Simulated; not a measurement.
# C5H8AlN: a spread of methods and bases, part 2 of 2

Gaussian basis; the settings change from run to run. The steps go on from the part before.

## Step 6: r2SCANh/pcseg-2

Options: unrestricted orbitals, finite nuclei, the search for lower states set to off.

in.yaml reads:

```yaml
crystal:
  periodic: [false, false, false]
  atoms:
    - {symbol: Al, position_ang: [-0.718504, 0.398420, 2.455990]}
    - {symbol: N, position_ang: [-0.135525, 0.107813, 0.531843]}
    - {symbol: C, position_ang: [0.883502, -0.706418, 0.251786]}
    - {symbol: C, position_ang: [1.277756, -0.970368, -1.045326]}
    - {symbol: C, position_ang: [0.591856, -0.365071, -2.085785]}
    - {symbol: C, position_ang: [-0.463457, 0.483081, -1.791716]}
    - {symbol: C, position_ang: [-0.795426, 0.695027, -0.467955]}
    - {symbol: H, position_ang: [-1.308255, 1.886404, 2.330076]}
    - {symbol: H, position_ang: [0.693322, 0.190511, 3.191778]}
    - {symbol: H, position_ang: [-1.794977, -0.776526, 2.642457]}
    - {symbol: H, position_ang: [1.386594, -1.141876, 1.107738]}
    - {symbol: H, position_ang: [2.110361, -1.636665, -1.229454]}
    - {symbol: H, position_ang: [0.878856, -0.549476, -3.114428]}
    - {symbol: H, position_ang: [-1.023917, 0.979595, -2.573024]}
    - {symbol: H, position_ang: [-1.604185, 1.354748, -0.174583]}
basis:
  gaussian: {orbitals: pcseg-2, nuclear_model: gaussian}
magnetization: {spin_polarized: true, initial_magnetization: 0}
hamiltonian: {xc: {name: r2SCANh}}
scf: {lower_state_search: off}
```

Started as:

```console
$ dft run in.yaml --threads 4 --pin off --events-out ev --progress --plain --max-ram 11315MiB
```

The program printed, shortened:

```text
Functional definition: r2SCANh
  name "r2SCANh"
  cite "Bursch, Neugebauer, Ehlert & Grimme, J. Chem. Phys. 156, 134105 (2022) doi:10.1063/5.0086040"
  cite "Furness, Kaplan, Ning, Perdew & Sun, J. Phys. Chem. Lett. 11, 8208 (2020) doi:10.1021/acs.jpclett.0c02405"
  cite "Furness, Kaplan, Ning, Perdew & Sun, J. Phys. Chem. Lett. 11, 9248 (2020) doi:10.1021/acs.jpclett.0c03077"
  parent r2scan
[...]
1628 factors; their error is unknown
[...]
mean field -13399.79665192 eV, -492.4334442497 hartree, gradient 8.1e-6 eV, S^2 0.000000; 0 other end points of the search recorded, 0 dependent functions left out
reference -13399.79667401 eV, -492.4334450613 hartree; 29, 29 occupied and 297, 297 virtual orbitals, 1628 factors
Total energy: -13399.79667401 eV, -492.4334450613 hartree
Checks for a lower state left out: stability, starts, cluster_reference, orbital_swaps, neighbouring_geometries, increment
```

Wall time 11 s (4 threads of Arm Neoverse V2, shared host); peak memory 1.3 GiB.

⟨S²⟩ 0.000.

## Step 7: B3LYP/cc-pVTZ

Set apart from the defaults: D4 dispersion, relativity set to scalar.

Changes to in.yaml since step 6:

```diff
@@ -19,5 +19,4 @@
 basis:
-  gaussian: {orbitals: pcseg-2, nuclear_model: gaussian}
-magnetization: {spin_polarized: true, initial_magnetization: 0}
-hamiltonian: {xc: {name: r2SCANh}}
-scf: {lower_state_search: off}
+  gaussian: {orbitals: cc-pVTZ}
+hamiltonian: {xc: {name: B3LYP}, dispersion: d4, pseudopotentials: {relativity: scalar}}
+output: {forces: true}
```

The command is unchanged.

The program printed, shortened:

```text
Functional definition: B3LYP
  name "B3LYP"
  cite "Stephens, Devlin, Chabalowski & Frisch, J. Phys. Chem. 98, 11623 (1994) doi:10.1021/j100096a001"
  cite "Becke, Phys. Rev. A 38, 3098 (1988) doi:10.1103/PhysRevA.38.3098"
  cite "Lee, Yang & Parr, Phys. Rev. B 37, 785 (1988) doi:10.1103/PhysRevB.37.785"
  cite "Vosko, Wilk & Nusair, Can. J. Phys. 58, 1200 (1980) doi:10.1139/p80-159"
[...]
1760 factors; their error is unknown
[...]
mean field -13419.10162505 eV, -493.1428889269 hartree, gradient 2.4e-5 eV, S^2 0.000000; 0 other end points of the search recorded, 0 dependent functions left out
[...]
reference -13419.10195228 eV, -493.1429009524 hartree; 29, 29 occupied and 297, 297 virtual orbitals, 1760 factors
Total energy: -13419.75693825 eV, -493.1669712427 hartree
Relativity: scalar
Atom 0 at    -0.718504     0.398420     2.455990 Å, force    -0.035380     0.022384     0.126123 eV/Å
[...]
Atom 5 at    -0.463457     0.483081    -1.791716 Å, force    -0.100677     0.089875    -0.127001 eV/Å
Atom 6 at    -0.795426     0.695027    -0.467955 Å, force    -0.236411     0.190825    -0.057200 eV/Å
Atom 7 at    -1.308255     1.886404     2.330076 Å, force     0.023424    -0.061244     0.017527 eV/Å
Atom 8 at     0.693322     0.190511     3.191778 Å, force    -0.063765     0.012635    -0.019750 eV/Å
Atom 9 at    -1.794977    -0.776526     2.642457 Å, force     0.042353     0.048105    -0.003486 eV/Å
Atom 10 at     1.386594    -1.141876     1.107738 Å, force    -0.040823     0.038205    -0.099655 eV/Å
Atom 11 at     2.110361    -1.636665    -1.229454 Å, force    -0.071256     0.057193     0.013273 eV/Å
Atom 12 at     0.878856    -0.549476    -3.114428 Å, force    -0.025698     0.014919     0.089074 eV/Å
Atom 13 at    -1.023917     0.979595    -2.573024 Å, force     0.049259    -0.043325     0.064957 eV/Å
Atom 14 at    -1.604185     1.354748    -0.174583 Å, force     0.081766    -0.064377    -0.046830 eV/Å
Dipole moment:     0.429311    -0.225892    -1.440214 e Å
```

Run time: 8 s. Hardware: 4 threads of Arm Neoverse V2, shared host; peak memory 1.3 GiB.

Largest force 0.309 eV/Å, dipole 7.30 D.

## Step 8: B2GP-PLYP/cc-pVDZ

Changes to in.yaml since step 7:

```diff
@@ -19,4 +19,3 @@
 basis:
-  gaussian: {orbitals: cc-pVTZ}
-hamiltonian: {xc: {name: B3LYP}, dispersion: d4, pseudopotentials: {relativity: scalar}}
-output: {forces: true}
+  gaussian: {orbitals: cc-pVDZ}
+hamiltonian: {xc: {name: B2GP-PLYP}}
```

Launched as before.

The program printed, shortened:

```text
Functional definition: B2GP-PLYP
  name "B2GP-PLYP"
  cite "Karton, Tarnopolsky, Lamère, Schatz & Martin, J. Phys. Chem. A 112, 12868 (2008) doi:10.1021/jp801805p"
  cite "Becke, Phys. Rev. A 38, 3098 (1988) doi:10.1103/PhysRevA.38.3098"
  cite "Lee, Yang & Parr, Phys. Rev. B 37, 785 (1988) doi:10.1103/PhysRevB.37.785"
[...]
1319 factors; integrals over basis functions are off by at most 9.4e-4 eV
[...]
mean field -13378.84245106 eV, -491.6633915715 hartree, gradient 2.5e-6 eV, S^2 0.000000; 0 other end points of the search recorded, 0 dependent functions left out
11 core orbitals not correlated: weight in the atoms' cores, before any rotation towards them, 1.000 or more for the frozen orbitals, at most 0.000 for the correlated occupied ones
reference -13378.84260425 eV, -491.6633972008 hartree; 18, 18 occupied and 113, 113 virtual orbitals, 1319 factors
second order -28.27057420 eV of doubles, -0.00000000 eV of singles
Total energy: -13389.02001096 eV, -492.0374099990 hartree
```

Run time: 3 s. Hardware: 4 threads of Arm Neoverse V2, shared host.

## Step 9: B3LYP/aug-cc-pVDZ

This run has charge +1, multiplicity 2, density fitting with def2-universal-jkfit, D3(BJ) with three-body dispersion.

Changes to in.yaml since step 8:

```diff
@@ -19,3 +19,5 @@
 basis:
-  gaussian: {orbitals: cc-pVDZ}
-hamiltonian: {xc: {name: B2GP-PLYP}}
+  gaussian: {orbitals: aug-cc-pVDZ, fitting: {mean_field: def2-universal-jkfit}}
+total_charge: 1
+magnetization: {spin_polarized: true, initial_magnetization: 1}
+hamiltonian: {xc: {name: B3LYP}, dispersion: d3bjatm}
```

Same command.

The program printed, shortened:

```text
Functional definition: B3LYP
  name "B3LYP"
  cite "Stephens, Devlin, Chabalowski & Frisch, J. Phys. Chem. 98, 11623 (1994) doi:10.1021/j100096a001"
  cite "Becke, Phys. Rev. A 38, 3098 (1988) doi:10.1103/PhysRevA.38.3098"
  cite "Lee, Yang & Parr, Phys. Rev. B 37, 785 (1988) doi:10.1103/PhysRevB.37.785"
  cite "Vosko, Wilk & Nusair, Can. J. Phys. 58, 1200 (1980) doi:10.1139/p80-159"
[...]
724 factors; integrals over basis functions are off by at most 3.8e-1 eV
[...]
mean field -13394.43350046 eV, -492.2363520690 hartree, gradient 6.8e-6 eV, S^2 0.760259; 6 other end points of the search recorded, 0 dependent functions left out
reference -13394.43391157 eV, -492.2363671770 hartree; 29, 28 occupied and 208, 209 virtual orbitals, 724 factors
Total energy: -13395.12572805 eV, -492.2617909635 hartree
```

Wall time 27 s (4 threads of Arm Neoverse V2, shared host).

⟨S²⟩ 0.760.

## Step 10: SPW92/STO-3G

Changes to in.yaml since step 9:

```diff
@@ -19,5 +19,4 @@
 basis:
-  gaussian: {orbitals: aug-cc-pVDZ, fitting: {mean_field: def2-universal-jkfit}}
-total_charge: 1
-magnetization: {spin_polarized: true, initial_magnetization: 1}
-hamiltonian: {xc: {name: B3LYP}, dispersion: d3bjatm}
+  gaussian: {orbitals: STO-3G}
+hamiltonian: {xc: {name: SPW92}}
+output: {forces: true}
```

The command is unchanged.

The program printed, shortened:

```text
Functional definition: SPW92
  name "SPW92"
  cite "Dirac, Proc. Camb. Phil. Soc. 26, 376 (1930) doi:10.1017/S0305004100016108"
  cite "Slater, Phys. Rev. 81, 385 (1951) doi:10.1103/PhysRev.81.385"
  cite "Perdew & Wang, Phys. Rev. B 45, 13244 (1992) doi:10.1103/PhysRevB.45.13244"
[...]
634 factors; integrals over basis functions are off by at most 3.5e-5 eV
[...]
mean field -13147.00889574 eV, -483.1436655557 hartree, gradient 4.3e-5 eV, S^2 0.000000; 0 other end points of the search recorded, 0 dependent functions left out
[...]
reference -13147.00892267 eV, -483.1436665455 hartree; 29, 29 occupied and 18, 18 virtual orbitals, 634 factors
Total energy: -13147.00892267 eV, -483.1436665455 hartree
Atom 0 at    -0.718504     0.398420     2.455990 Å, force     0.076647     0.171895     0.166647 eV/Å
[...]
Atom 5 at    -0.463457     0.483081    -1.791716 Å, force    -0.170041     0.171304    -0.372746 eV/Å
Atom 6 at    -0.795426     0.695027    -0.467955 Å, force    -0.943868     0.829813    -1.268700 eV/Å
Atom 7 at    -1.308255     1.886404     2.330076 Å, force     0.606630    -1.567916     0.073641 eV/Å
Atom 8 at     0.693322     0.190511     3.191778 Å, force    -1.460871     0.183471    -0.816201 eV/Å
Atom 9 at    -1.794977    -0.776526     2.642457 Å, force     1.101082     1.144662    -0.303661 eV/Å
Atom 10 at     1.386594    -1.141876     1.107738 Å, force     0.408909    -0.360053     0.731818 eV/Å
Atom 11 at     2.110361    -1.636665    -1.229454 Å, force     0.588460    -0.470501    -0.153805 eV/Å
Atom 12 at     0.878856    -0.549476    -3.114428 Å, force     0.198270    -0.128579    -0.712834 eV/Å
Atom 13 at    -1.023917     0.979595    -2.573024 Å, force    -0.384908     0.342082    -0.571036 eV/Å
Atom 14 at    -1.604185     1.354748    -0.174583 Å, force    -0.678672     0.547565     0.264088 eV/Å
Dipole moment:     0.355450    -0.214801    -1.248018 e Å
```

It took 0.6 s on 4 threads of Arm Neoverse V2, shared host.

Largest force 4.085 eV/Å, dipole 6.32 D.

## Step 11: All runs side by side

| level | charge | multiplicity | geometry | functions | energy (eV) | time |
| --- | --- | --- | --- | --- | --- | --- |
| wB97/def2-TZVPP | 0 | 1 | relaxed | 340 | -13403.281 | 48 s |
| B3LYP/cc-pVTZ | 0 | 1 | relaxed | 326 | -13406.364 | 38 s |
| B2GP-PLYP/cc-pVTZ | -1 | 2 | scaled | 326 | -13377.237 | 3.4 min |
| B97M-V/def2-TZVPD | 0 | 3 | relaxed, point charge | 337 | -13400.019 | 4.9 min |
| r2SCANh/pcseg-2 | 0 | 1 | relaxed | 326 | -13399.797 | 11 s |
| B3LYP/cc-pVTZ | 0 | 1 | relaxed | 326 | -13419.757 | 8 s |
| B2GP-PLYP/cc-pVDZ | 0 | 1 | relaxed | 142 | -13389.020 | 3 s |
| B3LYP/aug-cc-pVDZ | 1 | 2 | relaxed | 237 | -13395.126 | 27 s |
| SPW92/STO-3G | 0 | 1 | relaxed | 47 | -13147.009 | 0.6 s |

## Step 12: Summary of results

What follows sums up all 2 parts.

| quantity | value |
| --- | --- |
| runs | 9 |
| quickest | SPW92/STO-3G, 0.6 s |
| slowest | B97M-V/def2-TZVPD, 4.9 min |
| spread of total energies, same state and geometry | 272.7 eV |
| dipole, same state and geometry | 6.32 to 7.41 D |

In words: B97M-V/def2-TZVPD took 488 times as long as SPW92/STO-3G. The jobs differ in tasks and options as well as level. Total energies at one charge and spin differ by 273 eV between levels, so only differences within one level mean anything. Some of these runs are scalar-relativistic and others not, which shifts the totals of all-electron atoms past neon by several eV an atom and more; core potentials, where a basis has them, take the core out of the total altogether. At the PBE0-D4/def2-TZVP geometry and in the same state, the sound runs without point charges leave forces up to 4.09 eV/Å (SPW92/STO-3G). At that geometry and state the dipole changes by 17 % between the lowest and highest value.
